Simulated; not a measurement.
**GeCl₂ + H₂: a complex and its separated parts**

The complex below is one end of an elementary step. How strongly is it bound against its free parts?

Computed with an electronic-structure code, Gaussian basis. Level: PBE0-D4/def2-TZVP structures, single points in def2-TZVPP, no counterpoise correction.

Levels: SPW92, PBE-D4, BLYP-D4, r2SCAN-D4, B97M-V, PBE0-D4, B3LYP-D4, r2SCAN0-D4, BHLYP-D4, CAM-B3LYP-D4, wB97X-V, wB97M-V, B2PLYP, PBE-QIDH, RPA on PBE, Hartree-Fock, MP2, CCSD, CCSD(T).

Correlated methods freeze the cores. Filled d shells of the heavier atoms are correlated. B3LYP uses VWN-RPA correlation. B2PLYP carries no dispersion term here.

96 further runs of the same task are left out: 2 that didn't finish, 94 set aside as unsound or not needed.

## Step 1: The system as given

The complex: 5 atoms, charge 0, spin multiplicity 1.

Atoms are counted from 1 here; the program's logs count them from 0.

Bond lengths: Ge1–Cl2 2.183 Å, Ge1–Cl3 2.185 Å, H4–H5 0.748 Å. Angles: Cl2–Ge1–Cl3 100.0°.

Coordinates:

```mol
Cl2GeH2
  3D, bonds by distance, orders not assigned

  5  3  0  0  0  0  0  0  0  0999 V2000
    0.4601   -0.8308    1.0347 Ge  0  0
    2.0776   -0.7485   -0.4288 Cl  0  0
   -1.0541   -1.8871   -0.1332 Cl  0  0
   -1.0295    1.5181   -0.3406 H   0  0
   -0.4541    1.9482   -0.1322 H   0  0
  1  2  8  0
  1  3  8  0
  4  5  8  0
M  END
```

Its parts: GeCl₂ holds atoms 1, 2, 3; H₂ holds atoms 4, 5. Each part counts its atoms afresh in its own runs.

## Step 2: Relaxing GeCl₂ alone

File relax-a/in.yaml:

```yaml
crystal:
  periodic: [false, false, false]
  atoms:
    - {symbol: Ge, position_ang: [0.460116, -0.830786, 1.034724]}
    - {symbol: Cl, position_ang: [2.077637, -0.748505, -0.428781]}
    - {symbol: Cl, position_ang: [-1.054132, -1.887098, -0.133248]}
basis:
  gaussian: {orbitals: def2-TZVP}
hamiltonian: {xc: pbe0, dispersion: d4}
relax: {f_tol: 0.005, max_steps: 200}
```

The run is started by

```
> dft run in.yaml --threads 2 --pin off --events-out ev --progress --plain --max-ram 4352MiB
```

Output, cut to the lines that bear on the results:

```text
Functional definition: PBE0
  name "PBE0"
  cite "Adamo & Barone, J. Chem. Phys. 110, 6158 (1999) doi:10.1063/1.478522"
  cite "Perdew, Burke & Ernzerhof, Phys. Rev. Lett. 77, 3865 (1996) doi:10.1103/PhysRevLett.77.3865"
  parent pbe
[...]
937 factors; their error is unknown
[...]
mean field -81551.32367202 eV, -2996.9558674743 hartree, gradient 1.8e-5 eV, S^2 0.000000; 0 other end points of the search recorded, 0 dependent functions left out
[...]
reference -81551.32369494 eV, -2996.9558683165 hartree; 33, 33 occupied and 89, 89 virtual orbitals, 937 factors
[...]
937 factors; their error is unknown
[...]
mean field -81551.32372786 eV, -2996.9558695264 hartree, gradient 1.2e-5 eV, S^2 0.000000; 1 other end points of the search recorded, 0 dependent functions left out
[...]
reference -81551.32375077 eV, -2996.9558703682 hartree; 33, 33 occupied and 89, 89 virtual orbitals, 937 factors
Total energy: -81551.40615875 eV, -2996.9588988056 hartree
Atom 0 at     0.459585    -0.831408     1.033662 Å, force    -0.000482    -0.000156     0.000095 eV/Å
Atom 1 at     2.076598    -0.748765    -0.428377 Å, force     0.000429     0.000069    -0.000266 eV/Å
Atom 2 at    -1.052562    -1.886216    -0.132590 Å, force     0.000053     0.000087     0.000171 eV/Å
Dipole moment:    -0.015478     0.143991     0.389230 e Å
```

Run time: 8.5 s. Hardware: 2 threads of AMD EPYC 7R43, shared host.

Relaxation path:

| step | energy from step 1 (eV) | largest force component (eV/Å) |
| --- | --- | --- |
| 1 | 0.0000 | 0.0402 |
| 2 | -0.0001 | 0.0064 |
| 3 | -0.0001 | 0.0005 |

Distances of close pairs at the start and the end, largest changes first:

| bond | before (Å) | after (Å) | change (Å) |
| --- | --- | --- | --- |
| Ge1–Cl3 | 2.185 | 2.182 | -0.003 |
| Ge1–Cl2 | 2.183 | 2.182 | -0.001 |

## Step 3: Relaxing H₂ alone

File relax-b/in.yaml:

```yaml
crystal:
  periodic: [false, false, false]
  atoms:
    - {symbol: H, position_ang: [-1.029477, 1.518072, -0.340597]}
    - {symbol: H, position_ang: [-0.454143, 1.948216, -0.132198]}
basis:
  gaussian: {orbitals: def2-TZVP}
hamiltonian: {xc: pbe0, dispersion: d4}
relax: {f_tol: 0.005, max_steps: 200}
```

The run is started by

```
> dft run in.yaml --threads 2 --pin off --events-out ev --progress --plain --max-ram 4352MiB
```

Output, cut to the lines that bear on the results:

```text
[... 5 set-up lines as earlier in the session ...]
[...]
88 factors; their error is unknown
[...]
mean field -31.78859017 eV, -1.1682091415 hartree, gradient 1.7e-5 eV, S^2 0.000000; 0 other end points of the search recorded, 0 dependent functions left out
[...]
reference -31.78866858 eV, -1.1682120230 hartree; 1, 1 occupied and 11, 11 virtual orbitals, 88 factors
Total energy: -31.79027513 eV, -1.1682710628 hartree
Atom 0 at    -1.028779     1.518594    -0.340344 Å, force     0.001166     0.000871     0.000422 eV/Å
Atom 1 at    -0.454841     1.947694    -0.132451 Å, force    -0.001166    -0.000871    -0.000422 eV/Å
Dipole moment:    -0.000000    -0.000000    -0.000000 e Å
```

It took 0.25 s on 2 threads of AMD EPYC 7R43, shared host.

Along the way:

| step | energy from step 1 (eV) | largest force component (eV/Å) |
| --- | --- | --- |
| 1 | 0.0000 | 0.0513 |
| 2 | -0.0001 | 0.0012 |

The bond:

| bond | before (Å) | after (Å) | change (Å) |
| --- | --- | --- | --- |
| H1–H2 | 0.748 | 0.746 | -0.002 |

## Step 4: SPW92/def2-TZVPP

File parta/in.yaml:

```yaml
crystal:
  periodic: [false, false, false]
  atoms:
    - {symbol: Ge, position_ang: [0.459585, -0.831408, 1.033662]}
    - {symbol: Cl, position_ang: [2.076598, -0.748765, -0.428377]}
    - {symbol: Cl, position_ang: [-1.052562, -1.886216, -0.132590]}
basis:
  gaussian: {orbitals: def2-TZVPP}
hamiltonian: {xc: lda}
```

File partb/in.yaml:

```yaml
crystal:
  periodic: [false, false, false]
  atoms:
    - {symbol: H, position_ang: [-1.028779, 1.518594, -0.340344]}
    - {symbol: H, position_ang: [-0.454841, 1.947694, -0.132451]}
basis:
  gaussian: {orbitals: def2-TZVPP}
hamiltonian: {xc: lda}
```

The same command starts each run, in its folder.

The run is started by

```
> dft run in.yaml --threads 2 --pin off --events-out ev --progress --plain --max-ram 4352MiB
```

Output in parta, cut to the lines that bear on the results:

```text
Functional definition: SPW92
  name "SPW92"
  cite "Dirac, Proc. Camb. Phil. Soc. 26, 376 (1930) doi:10.1017/S0305004100016108"
  cite "Slater, Phys. Rev. 81, 385 (1951) doi:10.1103/PhysRev.81.385"
  cite "Perdew & Wang, Phys. Rev. B 45, 13244 (1992) doi:10.1103/PhysRevB.45.13244"
[...]
946 factors; their error is unknown
[...]
mean field -81400.05222613 eV, -2991.3967443731 hartree, gradient 3.7e-5 eV, S^2 0.000000; 0 other end points of the search recorded, 0 dependent functions left out
reference -81400.05225471 eV, -2991.3967454237 hartree; 33, 33 occupied and 99, 99 virtual orbitals, 946 factors
Total energy: -81400.05225471 eV, -2991.3967454237 hartree
```

partb printed, cut to the lines that bear on the results:

```text
[... 5 set-up lines as earlier in the session ...]
[...]
118 factors; their error is unknown
[...]
mean field -30.93529192 eV, -1.1368510093 hartree, gradient 4.4e-5 eV, S^2 0.000000; 0 other end points of the search recorded, 0 dependent functions left out
reference -30.93531260 eV, -1.1368517692 hartree; 1, 1 occupied and 27, 27 virtual orbitals, 118 factors
Total energy: -30.93531260 eV, -1.1368517692 hartree
```

They took 0.75 s (parta), 0.1 s (partb) on 2 threads of AMD EPYC 7R43, shared host.

## Step 5: PBE-D4/def2-TZVPP

The same edit goes into each in.yaml of step 4 (parta, partb):

```diff
-hamiltonian: {xc: lda}
+hamiltonian: {xc: pbe, dispersion: d4}
```

One command serves all of them, each in its own folder.

The run is started by

```
> dft run in.yaml --threads 2 --pin off --events-out ev --progress --plain --max-ram 4352MiB
```

Log of parta, cut to the lines that bear on the results:

```text
Functional definition: PBE
  name "PBE"
[... 2 set-up lines as earlier in the session ...]
[...]
946 factors; their error is unknown
[...]
mean field -81548.06823533 eV, -2996.8362323823 hartree, gradient 4.0e-5 eV, S^2 0.000000; 0 other end points of the search recorded, 0 dependent functions left out
reference -81548.06826590 eV, -2996.8362335057 hartree; 33, 33 occupied and 99, 99 virtual orbitals, 946 factors
Total energy: -81548.16562427 eV, -2996.8398113600 hartree
```

partb printed, cut to the lines that bear on the results:

```text
[... 4 set-up lines as earlier in the session ...]
[...]
118 factors; their error is unknown
[...]
mean field -31.73222103 eV, -1.1661376141 hartree, gradient 3.1e-5 eV, S^2 0.000000; 0 other end points of the search recorded, 0 dependent functions left out
reference -31.73224271 eV, -1.1661384107 hartree; 1, 1 occupied and 27, 27 virtual orbitals, 118 factors
Total energy: -31.73426193 eV, -1.1662126157 hartree
```

They took 1.1 s (parta), 0.15 s (partb) on 2 threads of AMD EPYC 7R43, shared host.

## Step 6: BLYP-D4/def2-TZVPP

Each input of step 5 (parta, partb) changes in the same lines:

```diff
-hamiltonian: {xc: pbe, dispersion: d4}
+hamiltonian: {xc: {name: BLYP}, dispersion: d4}
```

One command serves all of them, each in its own folder.

The run is started by

```
> dft run in.yaml --threads 2 --pin off --events-out ev --progress --plain --max-ram 4352MiB
```

parta printed, cut to the lines that bear on the results:

```text
Functional definition: BLYP
  name "BLYP"
  cite "Becke, Phys. Rev. A 38, 3098 (1988) doi:10.1103/PhysRevA.38.3098"
  cite "Lee, Yang & Parr, Phys. Rev. B 37, 785 (1988) doi:10.1103/PhysRevB.37.785"
[...]
946 factors; their error is unknown
[...]
mean field -81568.40522843 eV, -2997.5836030940 hartree, gradient 2.8e-5 eV, S^2 0.000000; 0 other end points of the search recorded, 0 dependent functions left out
reference -81568.40552576 eV, -2997.5836140206 hartree; 33, 33 occupied and 99, 99 virtual orbitals, 946 factors
Total energy: -81568.61502317 eV, -2997.5913129085 hartree
```

partb printed, cut to the lines that bear on the results:

```text
[... 4 set-up lines as earlier in the session ...]
[...]
118 factors; their error is unknown
[...]
mean field -31.82604646 eV, -1.1695856348 hartree, gradient 8.3e-5 eV, S^2 0.000000; 0 other end points of the search recorded, 0 dependent functions left out
reference -31.82623888 eV, -1.1695927062 hartree; 1, 1 occupied and 27, 27 virtual orbitals, 118 factors
Total energy: -31.83113677 eV, -1.1697727004 hartree
```

They took 1 s (parta), 0.15 s (partb) on 2 threads of AMD EPYC 7R43, shared host.

## Step 7: r2SCAN-D4/def2-TZVPP

Each input of step 6 (parta, partb) changes in the same lines:

```diff
-hamiltonian: {xc: {name: BLYP}, dispersion: d4}
+hamiltonian: {xc: r2scan, dispersion: d4}
```

One command serves all of them, each in its own folder.

The run is started by

```
> dft run in.yaml --threads 2 --pin off --events-out ev --progress --plain --max-ram 4352MiB
```

Log of parta, cut to the lines that bear on the results:

```text
Functional definition: r2SCAN
  name "r2SCAN"
  cite "Furness, Kaplan, Ning, Perdew & Sun, J. Phys. Chem. Lett. 11, 8208 (2020) doi:10.1021/acs.jpclett.0c02405"
  cite "Furness, Kaplan, Ning, Perdew & Sun, J. Phys. Chem. Lett. 11, 9248 (2020) doi:10.1021/acs.jpclett.0c03077"
  parent r2scan
[...]
946 factors; their error is unknown
[...]
mean field -81564.75340000 eV, -2997.4494008743 hartree, gradient 5.3e-6 eV, S^2 0.000000; 0 other end points of the search recorded, 0 dependent functions left out
reference -81564.75340751 eV, -2997.4494011506 hartree; 33, 33 occupied and 99, 99 virtual orbitals, 946 factors
Total energy: -81564.77274687 eV, -2997.4501118590 hartree
```

Log of partb, cut to the lines that bear on the results:

```text
[... 5 set-up lines as earlier in the session ...]
[...]
118 factors; their error is unknown
[...]
mean field -31.87205082 eV, -1.1712762641 hartree, gradient 4.1e-5 eV, S^2 0.000000; 0 other end points of the search recorded, 0 dependent functions left out
reference -31.87205744 eV, -1.1712765073 hartree; 1, 1 occupied and 27, 27 virtual orbitals, 118 factors
Total energy: -31.87255882 eV, -1.1712949328 hartree
```

Wall times: 2.5 s (parta), 0.3 s (partb) on 2 threads of AMD EPYC 7R43, shared host.

## Step 8: B97M-V/def2-TZVPP

The same edit goes into each in.yaml of step 7 (parta, partb):

```diff
-hamiltonian: {xc: r2scan, dispersion: d4}
+hamiltonian: {xc: {name: B97M-V}}
```

One command serves all of them, each in its own folder.

The run is started by

```
> dft run in.yaml --threads 2 --pin off --events-out ev --progress --plain --max-ram 4352MiB
```

Output in parta, cut to the lines that bear on the results:

```text
Functional definition: B97M-V
  name "B97M-V"
  cite "Mardirossian & Head-Gordon, J. Chem. Phys. 142, 074111 (2015) doi:10.1063/1.4907719"
  cite "Becke, J. Chem. Phys. 107, 8554 (1997) doi:10.1063/1.475007"
  cite "Vydrov & Van Voorhis, J. Chem. Phys. 133, 244103 (2010) doi:10.1063/1.3521275"
  # Of w^i u^j: cxij and so on, Table III.
[...]
  gx(w, u) = cx00 + cx01*u + cx02*u^2 + (cx10 + cx11*u)*w
[...]
  gos(w, u) = cos00 + cos01*u + cos03*u^3 + cos10*w + cos32*w^3*u^2
[...]
      + integral(e_c_pw_mod_opposite_spin*gos(b97_w_opposite, b97_u_opposite)) + vv10(b, c)
946 factors; their error is unknown
[...]
mean field -81549.54383458 eV, -2996.8904596547 hartree, gradient 5.8e-5 eV, S^2 0.000000; 0 other end points of the search recorded, 0 dependent functions left out
reference -81549.54387493 eV, -2996.8904611377 hartree; 33, 33 occupied and 99, 99 virtual orbitals, 946 factors
Total energy: -81549.54387493 eV, -2996.8904611377 hartree
```

partb printed, cut to the lines that bear on the results:

```text
[... 5 set-up lines as earlier in the session ...]
  # Of w^i u^j: cxij and so on, Table III.
[...]
  gx(w, u) = cx00 + cx01*u + cx02*u^2 + (cx10 + cx11*u)*w
  gss(w, u) = css00 + css02*u^2 + css10*w + (css32*w^3 + css42*w^4)*u^2
  gos(w, u) = cos00 + cos01*u + cos03*u^3 + cos10*w + cos32*w^3*u^2
[...]
      + integral(e_c_pw_mod_opposite_spin*gos(b97_w_opposite, b97_u_opposite)) + vv10(b, c)
118 factors; their error is unknown
[...]
mean field -31.90529294 eV, -1.1724978894 hartree, gradient 8.2e-6 eV, S^2 0.000000; 0 other end points of the search recorded, 0 dependent functions left out
reference -31.90532262 eV, -1.1724989802 hartree; 1, 1 occupied and 27, 27 virtual orbitals, 118 factors
Total energy: -31.90532262 eV, -1.1724989802 hartree
```

Times: 4.3 s (parta), 0.25 s (partb) on 2 threads of AMD EPYC 7R43, shared host.

## Step 9: PBE0-D4/def2-TZVPP

Each input of step 8 (parta, partb) changes in the same lines:

```diff
-hamiltonian: {xc: {name: B97M-V}}
+hamiltonian: {xc: pbe0, dispersion: d4}
+output: {orbitals: {seedname: orbitals}}
```

The same command starts each run, in its folder.

The run is started by

```
> dft run in.yaml --threads 2 --pin off --events-out ev --progress --plain --max-ram 4352MiB
```

Log of parta, cut to the lines that bear on the results:

```text
[... 5 set-up lines as earlier in the session ...]
[...]
1051 factors; their error is unknown
[...]
mean field -81551.32588906 eV, -2996.9559489488 hartree, gradient 3.3e-5 eV, S^2 0.000000; 0 other end points of the search recorded, 0 dependent functions left out
reference -81551.32591197 eV, -2996.9559497907 hartree; 33, 33 occupied and 99, 99 virtual orbitals, 1051 factors
Total energy: -81551.40831995 eV, -2996.9589782284 hartree
```

Output in partb, cut to the lines that bear on the results:

```text
[... 5 set-up lines as earlier in the session ...]
[...]
118 factors; their error is unknown
[...]
mean field -31.79610771 eV, -1.1684854061 hartree, gradient 5.5e-5 eV, S^2 0.000000; 0 other end points of the search recorded, 0 dependent functions left out
reference -31.79612370 eV, -1.1684859938 hartree; 1, 1 occupied and 27, 27 virtual orbitals, 118 factors
Total energy: -31.79773025 eV, -1.1685450335 hartree
```

They took 2.5 s (parta), 0.1 s (partb) on 2 threads of AMD EPYC 7R43, shared host.

## Step 10: B3LYP-D4/def2-TZVPP

The same edit goes into each in.yaml of step 9 (parta, partb):

```diff
-hamiltonian: {xc: pbe0, dispersion: d4}
-output: {orbitals: {seedname: orbitals}}
+hamiltonian: {xc: {name: B3LYP}, dispersion: d4}
```

Each run has its own folder and the same command.

The run is started by

```
> dft run in.yaml --threads 2 --pin off --events-out ev --progress --plain --max-ram 4352MiB
```

Output in parta, cut to the lines that bear on the results:

```text
Functional definition: B3LYP
  name "B3LYP"
  cite "Stephens, Devlin, Chabalowski & Frisch, J. Phys. Chem. 98, 11623 (1994) doi:10.1021/j100096a001"
[... 2 set-up lines as earlier in the session ...]
  cite "Vosko, Wilk & Nusair, Can. J. Phys. 58, 1200 (1980) doi:10.1139/p80-159"
[...]
1015 factors; their error is unknown
[...]
mean field -81568.77463437 eV, -2997.5971785118 hartree, gradient 5.1e-5 eV, S^2 0.000000; 0 other end points of the search recorded, 0 dependent functions left out
reference -81568.77485583 eV, -2997.5971866503 hartree; 33, 33 occupied and 99, 99 virtual orbitals, 1015 factors
Total energy: -81568.93786385 eV, -2997.6031770848 hartree
```

Log of partb, cut to the lines that bear on the results:

```text
[... 6 set-up lines as earlier in the session ...]
[...]
118 factors; their error is unknown
[...]
mean field -32.10922833 eV, -1.1799923768 hartree, gradient 4.5e-5 eV, S^2 0.000000; 0 other end points of the search recorded, 0 dependent functions left out
reference -32.10937044 eV, -1.1799975990 hartree; 1, 1 occupied and 27, 27 virtual orbitals, 118 factors
Total energy: -32.11252152 eV, -1.1801133992 hartree
```

Times: 2.4 s (parta), 0.1 s (partb) on 2 threads of AMD EPYC 7R43, shared host.

## Step 11: r2SCAN0-D4/def2-TZVPP

Each input of step 10 (parta, partb) changes in the same lines:

```diff
-hamiltonian: {xc: {name: B3LYP}, dispersion: d4}
+hamiltonian: {xc: {name: r2SCAN0}, dispersion: d4}
```

One command serves all of them, each in its own folder.

The run is started by

```
> dft run in.yaml --threads 2 --pin off --events-out ev --progress --plain --max-ram 4352MiB
```

Log of parta, cut to the lines that bear on the results:

```text
Functional definition: r2SCAN0
  name "r2SCAN0"
  cite "Bursch, Neugebauer, Ehlert & Grimme, J. Chem. Phys. 156, 134105 (2022) doi:10.1063/5.0086040"
[... 3 set-up lines as earlier in the session ...]
[...]
1051 factors; their error is unknown
[...]
mean field -81563.96841108 eV, -2997.4205530637 hartree, gradient 3.6e-5 eV, S^2 0.000000; 0 other end points of the search recorded, 0 dependent functions left out
reference -81563.96841708 eV, -2997.4205532842 hartree; 33, 33 occupied and 99, 99 virtual orbitals, 1051 factors
Total energy: -81563.99315680 eV, -2997.4214624520 hartree
```

Log of partb, cut to the lines that bear on the results:

```text
[... 6 set-up lines as earlier in the session ...]
[...]
118 factors; their error is unknown
[...]
mean field -31.85187008 eV, -1.1705346353 hartree, gradient 1.4e-5 eV, S^2 0.000000; 0 other end points of the search recorded, 0 dependent functions left out
reference -31.85187520 eV, -1.1705348237 hartree; 1, 1 occupied and 27, 27 virtual orbitals, 118 factors
Total energy: -31.85241658 eV, -1.1705547189 hartree
```

They took 3.8 s (parta), 0.25 s (partb) on 2 threads of AMD EPYC 7R43, shared host.

## Step 12: BHLYP-D4/def2-TZVPP

Each input of step 11 (parta, partb) changes in the same lines:

```diff
-hamiltonian: {xc: {name: r2SCAN0}, dispersion: d4}
+hamiltonian: {xc: {name: BHLYP}, dispersion: d4}
```

The same command starts each run, in its folder.

The run is started by

```
> dft run in.yaml --threads 2 --pin off --events-out ev --progress --plain --max-ram 4352MiB
```

Output in parta, cut to the lines that bear on the results:

```text
Functional definition: BHLYP
  name "BHLYP"
  cite "Becke, J. Chem. Phys. 98, 1372 (1993) doi:10.1063/1.464304"
[... 2 set-up lines as earlier in the session ...]
[...]
1148 factors; their error is unknown
[...]
mean field -81566.14602042 eV, -2997.5005787309 hartree, gradient 4.6e-5 eV, S^2 0.000000; 0 other end points of the search recorded, 0 dependent functions left out
reference -81566.14617079 eV, -2997.5005842570 hartree; 33, 33 occupied and 99, 99 virtual orbitals, 1148 factors
Total energy: -81566.30050621 eV, -2997.5062559789 hartree
```

partb printed, cut to the lines that bear on the results:

```text
[... 5 set-up lines as earlier in the session ...]
[...]
118 factors; their error is unknown
[...]
mean field -31.83805606 eV, -1.1700269794 hartree, gradient 5.6e-5 eV, S^2 0.000000; 0 other end points of the search recorded, 0 dependent functions left out
reference -31.83815162 eV, -1.1700304913 hartree; 1, 1 occupied and 27, 27 virtual orbitals, 118 factors
Total energy: -31.83989521 eV, -1.1700945670 hartree
```

They took 2.3 s (parta), 0.1 s (partb) on 2 threads of AMD EPYC 7R43, shared host.

## Step 13: CAM-B3LYP-D4/def2-TZVPP

The same edit goes into each in.yaml of step 12 (parta, partb):

```diff
-hamiltonian: {xc: {name: BHLYP}, dispersion: d4}
+hamiltonian: {xc: {name: CAM-B3LYP}, dispersion: d4}
```

The same command starts each run, in its folder.

The run is started by

```
> dft run in.yaml --threads 2 --pin off --events-out ev --progress --plain --max-ram 4352MiB
```

parta printed, cut to the lines that bear on the results:

```text
Functional definition: CAM-B3LYP
  name "CAM-B3LYP"
  cite "Yanai, Tew & Handy, Chem. Phys. Lett. 393, 51 (2004) doi:10.1016/j.cplett.2004.06.011"
  cite "Iikura, Tsuneda, Yanai & Hirao, J. Chem. Phys. 115, 3540 (2001) doi:10.1063/1.1383587"
[... 2 set-up lines as earlier in the session ...]
[...]
1015 factors; their error is unknown
170 factors; integrals over basis functions are off by at most 2.0e-5 eV
[...]
mean field -81570.68826701 eV, -2997.6675032144 hartree, gradient 6.0e-5 eV, S^2 0.000000; 0 other end points of the search recorded, 0 dependent functions left out
reference -81570.68837475 eV, -2997.6675071736 hartree; 33, 33 occupied and 99, 99 virtual orbitals, 1015 factors
Total energy: -81570.77485535 eV, -2997.6706852772 hartree
```

Log of partb, cut to the lines that bear on the results:

```text
[... 6 set-up lines as earlier in the session ...]
[...]
  # Exact exchange under (alpha + beta erf(omega r))/r, Becke's under what is left of 1/r.
[...]
118 factors; their error is unknown
42 factors; integrals over basis functions are off by at most 6.3e-5 eV
[...]
mean field -31.88030432 eV, -1.1715795746 hartree, gradient 6.4e-5 eV, S^2 0.000000; 0 other end points of the search recorded, 0 dependent functions left out
reference -31.88037426 eV, -1.1715821449 hartree; 1, 1 occupied and 27, 27 virtual orbitals, 118 factors
Total energy: -31.88188766 eV, -1.1716377612 hartree
```

They took 2.6 s (parta), 0.15 s (partb) on 2 threads of AMD EPYC 7R43, shared host.

(Continued in part 2 of 2.)
